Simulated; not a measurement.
# Ti6O: a closer look at a trial structure, part 3 of 3

Aim: for this structure of Ti6O, compute bands, density of states and charges, tighten the relaxation, compute its phonons and repeat the electronic structure at other levels of theory.

DFT PBE, scalar-relativistic, plane waves, PAW. Earlier steps stand in the parts before.

**4. Linear response at Γ**

The input, input.yaml:

```yaml
crystal:
  lattice:
    - [5.1174125514, 0.0, 0.0]
    - [-2.5587062757, 4.4318092711, 0.0]
    - [0.0, 0.0, 4.7593869435]
  atoms:
    - { symbol: Ti, position: [0.3307509134, 0.0, 0.2593612215] }
    - { symbol: Ti, position: [0.0, 0.3307509134, 0.2593612215] }
    - { symbol: Ti, position: [0.6692490866, 0.6692490866, 0.2593612215] }
    - { symbol: Ti, position: [0.0, 0.6692490866, 0.7406387785] }
    - { symbol: Ti, position: [0.6692490866, 0.0, 0.7406387785] }
    - { symbol: Ti, position: [0.3307509134, 0.3307509134, 0.7406387785] }
    - { symbol: O, position: [0.0, 0.0, 0.0] }
basis:
  ecutwfc: 420
kpoints:
  mp_grid: { grid: [12, 12, 8] }
hamiltonian:
  xc: pbe
scf:
  occupations: { method: fermi_dirac, width: 0.15 }
output:
  eigenvalues: true
phonons:
  method: dfpt
  eigenvectors: true
```

Launch:

```bash
dft run input.yaml --threads 1 --pin off --max-ram 2560MiB --backend cpu --events-out ev --progress --plain --runs-dir out
```

What it wrote:

```text
Warning: RAYON_NUM_THREADS=1 ignored (pool sized by the plan → 1); use --threads N
band count auto-derived: 49 (N_el = 78.0; filled up to band 39; 47 by the electrons, moments and atoms)
zone centre: on kpoints.mp_grid the ground state, and the responses unless they are solved on pairs of k-points, stand on 320 of the mesh's 1152 k-points, reduced under 2 symmetry operations, with k and −k counted as one. Each operation leaves every solved displacement unchanged or reverses it
Engine: dft, x86_64-unknown-linux-gnu
Pseudopotentials: kind: paw
Pseudopotential: Ti, paw, valence charge 12, recommended cutoff 420 eV (normal), Ti.paw
Pseudopotential: O, paw, valence charge 6, recommended cutoff 420 eV (normal), O.paw
Functional definition: PBE
  parameter kappa = 0.804
  parameter beta = 0.06672455060314922
  exchange = pbe_x(kappa = kappa, mu = beta*pi^2/3)
  correlation = pbe_c(beta = beta)
Crystal: 7 atoms, lattice volume = 107.940 Å³
Basis set: ecut = 420 eV, 2097 PW (Γ), exchange–correlation on 72×72×64 points (8 copies of the dense FFT grid, shifted against one another)
Bands: 49, of which v1, the nominal top of the filled ones, is band 39 counted from 1 (38 counted from 0)
Symmetry: 12 space group operations
k-points: 320 of 1152 (irreducible under 2 space group operations, time reversal used)
Non-local potential: Ti, projectors of the file, l = 0: 3, l = 1: 2, l = 2: 3, l = 3: 1
Non-local potential: O, projectors of the file, l = 0: 2, l = 1: 2, l = 2: 1
PAW form: soft (Blöchl's): semilocal exchange-correlation on the pseudo side does not see the compensation charge
PAW one-centre angular grid: Ti, 590 points (default); XC on 64 Gauss nodes
PAW one-centre angular grid: O, 110 points (default); XC on 64 Gauss nodes
Initial density: superposition of atomic densities (neutral atoms: chi_scale 0, normalization atom), corrected by the library's trained network
Initial wavefunctions: pseudopotential atomic-orbital guess
Functional: x = pbe(κ = 0.804, μ = 0.2195149727645171), c = pbe(β = 0.06672455060314922)
SCF iter   1: F=—  HF=-15568.847235 eV  |F-HF|=—  |Δ(HF+E_count)|=         —  Δρ=4.71e-3  dr2=1.92e-2  ethr=1.77e-3  ⟨swp⟩=6.2  Hψ=61606  notcnv=0
preconditioner: auto → Kerker (q_TF=auto, 2.585 Å⁻¹)  [metal: Δε(μ)=0.005 eV  Ē_g=3.766 eV  σ=0.150 eV  W_gap=0.01  n_scr=26 (ndim 8)  ℏωp=18.9 eV  f_vac=0.000  D(μ)=6.31/eV (n_scr^D=70)]
SCF iter   2: F=—  HF=-15568.846474 eV  |F-HF|=—  |Δ(HF+E_count)|=   7.61e-4  Δρ=2.43e-3  dr2=6.19e-3  ethr=2.46e-5  ⟨swp⟩=2.0  Hψ=22354  notcnv=0
SCF iter   3: F=—  HF=-15568.846448 eV  |F-HF|=—  |Δ(HF+E_count)|=   2.65e-5  Δρ=7.16e-4  dr2=7.62e-4  ethr=7.94e-6  ⟨swp⟩=2.0  Hψ=19167  notcnv=0
SCF iter   4: F=—  HF=-15568.846334 eV  |F-HF|=—  |Δ(HF+E_count)|=   1.14e-4  Δρ=1.78e-4  dr2=4.98e-5  ethr=9.77e-7  ⟨swp⟩=2.0  Hψ=20892  notcnv=0
SCF iter   5: F=—  HF=-15568.846324 eV  |F-HF|=—  |Δ(HF+E_count)|=   9.33e-6  Δρ=4.70e-5  dr2=2.26e-6  ethr=6.38e-8  ⟨swp⟩=2.0  Hψ=20819  notcnv=0
SCF iter   6: F=—  HF=-15568.846324 eV  |F-HF|=—  |Δ(HF+E_count)|=   5.76e-8  Δρ=1.10e-5  dr2=1.16e-7  ethr=2.89e-9  ⟨swp⟩=2.3  Hψ=23174  notcnv=0
SCF iter   7: F=—  HF=-15568.846324 eV  |F-HF|=—  |Δ(HF+E_count)|=   8.67e-9  Δρ=3.01e-6  dr2=8.44e-9  ethr=1.49e-10  ⟨swp⟩=2.8  Hψ=31112  notcnv=0
SCF iter   8: F=—  HF=-15568.846324 eV  |F-HF|=—  |Δ(HF+E_count)|=   1.68e-9  Δρ=7.51e-7  dr2=4.76e-10  ethr=1.08e-11  ⟨swp⟩=2.0  Hψ=25715  notcnv=0
SCF iter   9: F=—  HF=-15568.846324 eV  |F-HF|=—  |Δ(HF+E_count)|=  5.82e-11  Δρ=1.69e-7  dr2=1.97e-11  ethr=1.00e-12  ⟨swp⟩=2.8  Hψ=27083  notcnv=0
SCF iter  10: F=-15568.846324 eV  HF=-15568.846324 eV  |F-HF|=3.64e-12  |Δ(HF+E_count)|=  5.09e-11  Δρ=5.94e-8  dr2=3.40e-12  ethr=1.00e-12  ⟨swp⟩=6.3  Hψ=65414  notcnv=0
SCF 1 converged in 10 iterations: F = -15568.846324 eV  dr2 = 3.40e-12
DFPT response loops at Γ: preconditioner auto → Kerker (q_TF=auto, 2.585 Å⁻¹) (partly filled bands, converged f_vac=0.000); β = 1.00, the filter's whole step (`scf.mixing.beta` (0.50) is not read by the response loops under this deck's `scf.mixing.preconditioner`; to damp them name `kerker` or `kerker_dos`, under which they read `scf.mixing.beta`, and type it under 1.00, their step now; both keys bind the ground state too); Broyden in place of MSR1
the run's response loops start from zero, take more passes and end by a threshold: the memory limit or budget leaves too little room for the subspace of the ground state's own states beside the solves, or none could be made (phonons.method)
```

Run time: 41 min. Hardware: 1 thread of Intel Xeon at 2.50GHz (Skylake/Cascade Lake), shared host.

Time ran out before the run ended; nothing from it is used below.

**5. The same geometry with PBE+U**

The input, input.yaml:

```yaml
crystal:
  lattice:
    - [5.1143330524, 0.0, 0.0]
    - [-2.5571665262, 4.4291423468, 0.0]
    - [0.0, 0.0, 4.7491517697]
  atoms:
    - { symbol: Ti, position: [0.3311992044, 0.0, 0.2601844592] }
    - { symbol: Ti, position: [0.0, 0.3311992044, 0.2601844592] }
    - { symbol: Ti, position: [0.6688007956, 0.6688007956, 0.2601844592] }
    - { symbol: Ti, position: [0.0, 0.6688007956, 0.7398155408] }
    - { symbol: Ti, position: [0.6688007956, 0.0, 0.7398155408] }
    - { symbol: Ti, position: [0.3311992044, 0.3311992044, 0.7398155408] }
    - { symbol: O, position: [0.0, 0.0, 0.0] }
basis:
  ecutwfc: 420
kpoints:
  mp_grid: { grid: [12, 12, 8] }
  band_path:
    path:
      - [[0.0, 0.0, 0.0], [0.5, 0.0, 0.0], [0.33333333, 0.33333333, 0.0], [0.0, 0.0, 0.0], [0.0, 0.0, 0.5], [0.5, 0.0, 0.5], [0.33333333, 0.33333333, 0.5], [0.0, 0.0, 0.5]]
      - [[0.5, 0.0, 0.5], [0.5, 0.0, 0.0]]
      - [[0.33333333, 0.33333333, 0.5], [0.33333333, 0.33333333, 0.0], [0.33333333, 0.33333333, -0.5]]
    npoints: 14
hamiltonian:
  xc: pbe
  hubbard: { sites: [{ species: Ti, l: d, u_eff: 4.0 }] }
scf:
  occupations: { method: gaussian, width: 0.1 }
  n_extra_bands: 17
output:
  forces: true
  stress: true
  eigenvalues: true
  populations: true
  dos: { projected: true, de: 0.02, nscf_kmesh: { grid: [15, 15, 10] } }
  bader: true
  write_density: true
  write_potential: true
  elf: true
  volumetric_format: npy
```

Launch:

```bash
dft run input.yaml --threads 1 --pin off --max-ram 2560MiB --backend cpu --events-out ev --progress --plain --runs-dir out
```

What it wrote:

```text
Warning: RAYON_NUM_THREADS=1 ignored (pool sized by the plan → 1); use --threads N
Ti: projections on atomic orbitals take those of the free atom [Ne] 3s2 3p6 3d2 4s2, of charge +0.00 (hamiltonian.pseudopotentials.projection_atoms); the dataset's partial waves leave at most 4.1e-7 of an orbital's norm unspanned inside its sphere
O: projections on atomic orbitals take those of the free atom [He] 2s2 2p4, of charge +0.00 (hamiltonian.pseudopotentials.projection_atoms); the dataset's partial waves leave at most 1.9e-8 of an orbital's norm unspanned inside its sphere
scf.n_extra_bands = 17 over 39 filled bands (N_el = 78.0): the run solves 56 bands
[... 9 set-up lines as earlier in the session ...]
Crystal: 7 atoms, lattice volume = 107.578 Å³
Basis set: ecut = 420 eV, 2097 PW (Γ), exchange–correlation on 72×72×64 points (8 copies of the dense FFT grid, shifted against one another)
Bands: 56, of which v1, the nominal top of the filled ones, is band 39 counted from 1 (38 counted from 0)
[... 2 set-up lines as earlier in the session ...]
k-points: 131 of 1152
[... 5 set-up lines as earlier in the session ...]
Initial density: superposition of atomic densities (chi_scale 0.1, normalization cell, long waves of neutral atoms under a Hubbard term (reshape's long-wave potential 0.06 eV rms, cloud 2.26 Å wide))
[... 2 set-up lines as earlier in the session ...]
SCF iter   1: F=—  HF=-15548.361268 eV  |F-HF|=—  |Δ(HF+E_count)|=         —  Δρ=1.15e-1  dr2=2.41e1  ethr=3.10e-3  ⟨swp⟩=4.4  Hψ=27042  notcnv=0  defer=2
preconditioner: auto → Kerker (q_TF=auto, 2.586 Å⁻¹)  [metal: Δε(μ)=0.016 eV  Ē_g=5.439 eV  σ=0.100 eV  W_gap=0.09  n_scr=26 (ndim 8)  ℏωp=19.6 eV  f_vac=0.000  D(μ)=5.26/eV (n_scr^D=46)]
SCF iter   2: F=—  HF=-15544.771709 eV  |F-HF|=—  |Δ(HF+E_count)|=    3.59e0  Δρ=4.08e-2  dr2=3.82e0  ethr=3.10e-3  ⟨swp⟩=3.2  Hψ=13956  notcnv=0  defer=1183
SCF iter   3: F=—  HF=-15544.305594 eV  |F-HF|=—  |Δ(HF+E_count)|=   4.66e-1  Δρ=2.05e-2  dr2=1.42e0  ethr=3.10e-3  ⟨swp⟩=2.0  Hψ=11568  notcnv=0  defer=1155
SCF iter   4: F=—  HF=-15544.043966 eV  |F-HF|=—  |Δ(HF+E_count)|=   2.62e-1  Δρ=7.32e-3  dr2=1.14e-1  ethr=1.82e-3  ⟨swp⟩=2.2  Hψ=9508  notcnv=0  defer=1153
SCF iter   5: F=—  HF=-15544.026107 eV  |F-HF|=—  |Δ(HF+E_count)|=   1.79e-2  Δρ=3.18e-3  dr2=8.25e-3  ethr=1.46e-4  ⟨swp⟩=2.2  Hψ=9947  notcnv=0  defer=1126
SCF iter   6: F=—  HF=-15544.035846 eV  |F-HF|=—  |Δ(HF+E_count)|=   9.74e-3  Δρ=1.44e-3  dr2=1.55e-3  ethr=1.06e-5  ⟨swp⟩=2.6  Hψ=10766  notcnv=0  defer=1126
SCF iter   7: F=—  HF=-15544.037494 eV  |F-HF|=—  |Δ(HF+E_count)|=   1.65e-3  Δρ=6.71e-4  dr2=2.93e-4  ethr=1.98e-6  ⟨swp⟩=2.0  Hψ=11395  notcnv=0  defer=1126
SCF iter   8: F=—  HF=-15544.037696 eV  |F-HF|=—  |Δ(HF+E_count)|=   2.02e-4  Δρ=2.29e-4  dr2=4.76e-5  ethr=3.76e-7  ⟨swp⟩=2.0  Hψ=11395  notcnv=0  defer=1126
SCF iter   9: F=—  HF=-15544.037724 eV  |F-HF|=—  |Δ(HF+E_count)|=   2.80e-5  Δρ=1.16e-4  dr2=1.12e-5  ethr=6.10e-8  ⟨swp⟩=2.2  Hψ=11391  notcnv=0  defer=1136
SCF iter  10: F=—  HF=-15544.037730 eV  |F-HF|=—  |Δ(HF+E_count)|=   5.95e-6  Δρ=5.09e-5  dr2=1.77e-6  ethr=1.43e-8  ⟨swp⟩=2.1  Hψ=10045  notcnv=0  defer=1136
SCF iter  11: F=—  HF=-15544.037732 eV  |F-HF|=—  |Δ(HF+E_count)|=   1.48e-6  Δρ=3.14e-5  dr2=7.43e-7  ethr=2.26e-9  ⟨swp⟩=2.0  Hψ=10094  notcnv=0  defer=1136
SCF iter  12: F=—  HF=-15544.037732 eV  |F-HF|=—  |Δ(HF+E_count)|=   8.67e-8  Δρ=1.27e-5  dr2=1.10e-7  ethr=9.52e-10  ⟨swp⟩=2.0  Hψ=8190  notcnv=0  defer=1136
SCF iter  13: F=-15544.037732 eV  HF=-15544.037732 eV  |F-HF|=1.22e-10  |Δ(HF+E_count)|=   8.05e-8  Δρ=2.80e-6  dr2=7.29e-9  ethr=1.28e-10  ⟨swp⟩=14.7  Hψ=45321  notcnv=0
SCF 1 converged in 13 iterations: F = -15544.037732 eV  dr2 = 7.29e-9
NSCF: frozen V_eff on 143 k-points
NSCF: frozen V_eff on 238 k-points
SCF converged after 13 iterations
Free energy (F): -15544.037732 eV
Harris-Foulkes:  -15544.037732 eV  (|F-HF|=1.22e-10)
Internal energy: -15544.013298 eV  (E = F + TS)
E sigma→0 (E₀):  -15544.025515 eV
Entropy (-TS):   -0.024434 eV (-3.491 meV/atom)
Fermi energy:    14.234501 eV
--- Per-component energies (eV) ---
  E_band       = -922.051733
  E_kinetic    = 1807.575893
  E_local      = -5168.567078  (includes V_loc(G=0)·N_el)
  E_nonlocal   = 88.418142
  E_hartree    = 2109.257335
  E_xc         = -660.484821
  E_vxc        = -828.448921  (∫ρ·V_xc dr)
  E_hubbard    = 24.268707  (on-site DFT+U / exact-exchange correction)
  E_vhub       = 14.137858  (the Hubbard potential's part of the band-sum identity)
  E_paw        = -6439.201939  (= ΣΔE_a)
  E_vpaw       = -1053.685503  (= ΣTr[D̂ρ^β])
  E_aug_tail   = 0.003081  (compensation charges beyond the density's cutoff)
  E_ewald      = -7305.282617
  E_smearing   = -0.024434  (= −TS)
  E_closure    = -0.000000  (closes the sum)
  Σ components = -15544.037732   (vs F -15544.037732, Δ=0.00e0)
--- Forces (eV/Å), atoms counted from 1 ---
  atom   1  Ti     0.09791184     0.00000000     0.03402920
  atom   2  Ti    -0.04895592     0.08479414     0.03402920
  atom   3  Ti    -0.04895592    -0.08479414     0.03402920
  atom   4  Ti     0.04895592    -0.08479414    -0.03402920
  atom   5  Ti    -0.09791184    -0.00000000    -0.03402920
  atom   6  Ti     0.04895592     0.08479414    -0.03402920
  atom   7  O      0.00000000     0.00000000     0.00000000
  max |Σ_I F_I| component: 2.78e-17 eV/Å
--- Stress (GPa, compression-positive) ---
        5.350550      -0.000000      -0.000000
       -0.000000       5.350550      -0.000000
       -0.000000      -0.000000       5.327465
  P = ⅓ Tr σ = 5.3429 GPa (53.429 kbar)
--- Band table (eV; the first three rows and the last of 131) ---
  k-point 0: bands = ["-43.5356", "-43.4040", "-43.3987", "-43.3987", "-43.3942", "-43.3942", "-20.1693", "-19.8870", "-19.8233", "-19.8066", "-19.8066", "-19.7632", "-19.7632", "-19.7117", "-19.7045", "-19.7045", "-19.6300", "-19.6230", "-19.6230", "-19.4876", "-19.4876", "-19.4256", "-19.4043", "-19.4043", "-6.6170", "6.9619", "7.1328", "7.1328", "8.2937", "12.2475", "12.7326", "12.7326", "12.8990", "12.9984", "13.0414", "13.1443", "13.1443", "13.8293", "14.6634", "14.6634", "14.8599", "14.9122", "14.9122", "15.3088", "15.3088", "15.6334", "16.0860", "16.0860", "16.2062", "16.2062", "16.8362", "16.9899", "16.9899", "17.0179", "17.0179", "17.3505"]
  k-point 1: bands = ["-43.5314", "-43.4092", "-43.3979", "-43.3979", "-43.3937", "-43.3937", "-20.1472", "-19.8760", "-19.8525", "-19.8525", "-19.8163", "-19.7715", "-19.7715", "-19.7231", "-19.6822", "-19.6822", "-19.6365", "-19.5925", "-19.5925", "-19.4838", "-19.4838", "-19.4488", "-19.4068", "-19.4068", "-6.6121", "6.8956", "7.1250", "7.1250", "8.4710", "12.1160", "12.7848", "12.7848", "12.9734", "13.0328", "13.0734", "13.1994", "13.1994", "13.7668", "14.5746", "14.5746", "14.8130", "14.8522", "14.8522", "15.2594", "15.2594", "15.6197", "16.1217", "16.1217", "16.2514", "16.2514", "16.7419", "17.0040", "17.0040", "17.0863", "17.0863", "17.2744"]
  k-point 2: bands = ["-43.5193", "-43.4233", "-43.3959", "-43.3959", "-43.3927", "-43.3927", "-20.0849", "-19.9099", "-19.9099", "-19.8445", "-19.8154", "-19.8154", "-19.7967", "-19.7572", "-19.6550", "-19.6305", "-19.6305", "-19.5472", "-19.5472", "-19.5122", "-19.4730", "-19.4730", "-19.4138", "-19.4138", "-6.6003", "6.7703", "7.1061", "7.1061", "8.9265", "11.7201", "12.9324", "12.9324", "13.1084", "13.1279", "13.1663", "13.3512", "13.3512", "13.6684", "14.3464", "14.3464", "14.6965", "14.7158", "14.7158", "15.1181", "15.1181", "15.6026", "16.1446", "16.1446", "16.4578", "16.4578", "16.4753", "16.8666", "17.0756", "17.0756", "17.1825", "17.1825"]
  k-point 130: bands = ["-43.4555", "-43.4476", "-43.4476", "-43.3903", "-43.3872", "-43.3872", "-20.0763", "-19.8989", "-19.8989", "-19.8248", "-19.8248", "-19.8074", "-19.7494", "-19.7357", "-19.7357", "-19.5905", "-19.5905", "-19.5838", "-19.5369", "-19.5369", "-19.5184", "-19.4550", "-19.4414", "-19.4414", "-6.5854", "6.9145", "6.9145", "7.0763", "10.8293", "10.8293", "11.4422", "12.5949", "12.5949", "12.7583", "13.0470", "13.0470", "13.2525", "13.9027", "13.9027", "14.8326", "14.8326", "14.9774", "15.2124", "15.2124", "15.2651", "16.0456", "16.0456", "16.1131", "16.6073", "16.6073", "16.7301", "16.7301", "16.7807", "16.8877", "17.0098", "17.4635"]
Occupation matrices written to <dir>
--- Löwdin populations: 7 sites ---
  site symbol       q [e]
     0     Ti     11.7174
     1     Ti     11.7174
     2     Ti     11.7174
     3     Ti     11.7174
     4     Ti     11.7174
     5     Ti     11.7174
     6      O      6.7258
  spilling = 0.012436 (of n_electrons = 78.000000)
--- Bader charges: 7 sites ---
  site symbol  charge [e]  shift [e]
     0     Ti      0.2556     0.0000
     1     Ti      0.2556     0.0000
     2     Ti      0.2551     0.0000
     3     Ti      0.2557     0.0000
     4     Ti      0.2557     0.0000
     5     Ti      0.2551     0.0000
     6      O     -1.5327     0.0000
  estimated error of the sums over rays = 9.1e-4 e
```

Run time: 8.8 min. Hardware: 1 thread of Intel Xeon at 2.50GHz (Skylake/Cascade Lake), shared host; peak memory 1.9 GiB.

Per atom:

```csv
atom,Löwdin electrons,Bader charge (e),Bader volume (Å³)
Ti1,11.72,+0.26,16.3
Ti2,11.72,+0.26,16.3
Ti3,11.72,+0.26,16.3
Ti4,11.72,+0.26,16.3
Ti5,11.72,+0.26,16.3
Ti6,11.72,+0.26,16.3
O7,6.73,-1.53,9.9
```

The Löwdin counts miss 0.97 of the 78 electrons, which the atomic orbitals do not span, so they are no charges.

From bands.tsv, the levels nearest the Fermi level at the path's corners, in eV from the Fermi level:

```tsv
point	band 36	band 37	band 38	band 39	band 40	band 41	band 42	band 43
Γ	-1.09	-1.09	-0.41	0.43	0.43	0.62	0.68	0.68
M	-1.04	-0.86	-0.83	-0.29	0.57	0.78	0.81	0.97
K	-1.10	-0.87	-0.46	-0.46	0.65	0.65	0.96	1.00
Γ	-1.09	-1.09	-0.41	0.43	0.43	0.62	0.68	0.68
A	-0.62	-0.55	-0.55	-0.35	-0.35	0.23	0.23	0.33
L	-0.74	-0.61	-0.58	-0.37	-0.25	0.11	0.37	0.89
H	-0.80	-0.68	-0.68	-0.57	-0.19	0.37	0.37	0.91
A	-0.62	-0.55	-0.55	-0.35	-0.35	0.23	0.23	0.33
L	-0.74	-0.61	-0.58	-0.37	-0.25	0.11	0.37	0.89
M	-1.04	-0.86	-0.83	-0.29	0.57	0.78	0.81	0.97
H	-0.80	-0.68	-0.68	-0.57	-0.19	0.37	0.37	0.91
K	-1.10	-0.87	-0.46	-0.46	0.65	0.65	0.96	1.00
H2	-0.80	-0.68	-0.68	-0.57	-0.19	0.37	0.37	0.91
```

States per cell in windows of 1 eV, from dos.tsv and pdos.tsv (zero at the Fermi level):

| from | to | total | Ti 4s | Ti 3d | O 2p |
| --- | --- | --- | --- | --- | --- |
| -7 | -6 | 0.00 | 0.00 | 0.00 | 0.00 |
| -6 | -5 | 0.25 | 0.17 | 0.02 | 0.02 |
| -5 | -4 | 0.77 | 0.52 | 0.09 | 0.07 |
| -4 | -3 | 1.50 | 1.00 | 0.31 | 0.09 |
| -3 | -2 | 2.99 | 1.33 | 1.45 | 0.09 |
| -2 | -1 | 8.64 | 0.97 | 7.15 | 0.11 |
| -1 | 0 | 7.81 | 0.31 | 6.88 | 0.04 |
| 0 | 1 | 9.30 | 0.24 | 8.61 | 0.03 |
| 1 | 2 | 8.92 | 0.13 | 8.46 | 0.12 |

The solved bands begin to run out at 2.8 eV, so nothing above is shown.

Below -7 eV lie 56 or so more states.

Density in a lattice plane of the grid's cell (edges 5.11 and 4.75 Å, at 0.000 of the third edge), which holds Ti and O.

Values in e/Å³, 12 rows by 12 columns:
```
 4.53  2.19  0.49  0.19  0.17  0.18  0.20  0.45  0.83  0.49  0.55  2.21
 0.83  0.55  0.26  0.19  0.19  0.20  0.38  3.06  6.34  3.37  0.58  0.57
 0.23  0.21  0.19  0.21  0.22  0.23  0.72  6.46 10.08  6.87  1.00  0.23
 0.16  0.17  0.19  0.23  0.24  0.24  0.48  4.16  7.95  4.51  0.61  0.18
 0.16  0.17  0.20  0.23  0.24  0.22  0.23  0.69  1.56  0.79  0.25  0.17
 0.17  0.18  0.20  0.25  0.29  0.23  0.19  0.23  0.29  0.25  0.20  0.18
 0.16  0.17  0.25  0.79  1.56  0.69  0.23  0.22  0.24  0.23  0.20  0.17
 0.16  0.18  0.61  4.51  7.95  4.16  0.48  0.24  0.24  0.23  0.19  0.17
 0.23  0.23  1.00  6.87 10.08  6.46  0.72  0.23  0.22  0.21  0.19  0.21
 0.83  0.57  0.58  3.37  6.34  3.06  0.38  0.20  0.19  0.19  0.26  0.55
 4.53  2.21  0.55  0.49  0.83  0.45  0.20  0.18  0.17  0.19  0.49  2.19
 7.69  4.16  0.70  0.22  0.20  0.19  0.17  0.19  0.20  0.22  0.70  4.16
```
Columns run along the first of these edges and rows up along the second, over one cell in 12 and 12 even steps from the bottom left corner. Atoms in the plane (fractional): Ti at (0.33, 0.26), Ti at (0.67, 0.74), O at (0.00, 0.00).

ELF in the same plane.

Ten even steps from '0' (0.05) to '9' (0.80):
```
679973234553211221015998
999842246652014676312699
986422357741147777741268
442112478741266313662023
221124689841376202673001
332345799951157656752012
655557899962025777521135
877666677653101333211367
887643222221112222234678
876311233310135677666677
653112577752026999875555
321025765675115999754323
210037620267314898642112
432026631366214787421124
986214777774114775322468
999621367641025664224899
689951012211235543237997
259973111223332211137995
```
Columns run along the first of these edges and rows up along the second, over one cell in 24 and 18 even steps from the bottom left corner. Atoms in the plane (fractional): Ti at (0.33, 0.26), Ti at (0.67, 0.74), O at (0.00, 0.00).

Both are smooth fields of the valence electrons: close to the nuclei they are not physical.

Maxima of ELF outside the ion cores: 0.82 in the shell around O, 0.6 Å from O; 0.80 between the atoms, 1.7 Å from Ti.

**6. Comparison of the levels of theory**

```csv
level,gap (eV),pressure (GPa),CPU time,against the first
PBE,0.00,0.0,6.8 min,× 1
PBE+U,0.00,5.3,8.8 min,× 1.3
```

All at the geometry relaxed with the first.

**7. Outcome**

This closing draws on all 3 parts.

```
                         quantity                 value
                              gap          none (metal)
        states at the Fermi level  4.90 per eV per cell
                    Bader charges   Ti +0.25, O -1.47 e
                      gap (PBE+U)          none (metal)
states at the Fermi level (PBE+U)  4.34 per eV per cell
            Bader charges (PBE+U)   Ti +0.26, O -1.53 e
```

**Reading.** Bands cross the Fermi level: a metal at this level of theory. Of the projected weight within 0.25 eV of the Fermi level, the largest part is Ti 3d (96 %). Charge transfer between the atoms is strong (Bader charges up to 1.5 e). All levels find a metal. At this fixed cell PBE+U gives 5.3 GPa, so it would relax to a larger volume. Spin polarisation is off in the runs that give these values; a magnetic solution could lie lower.
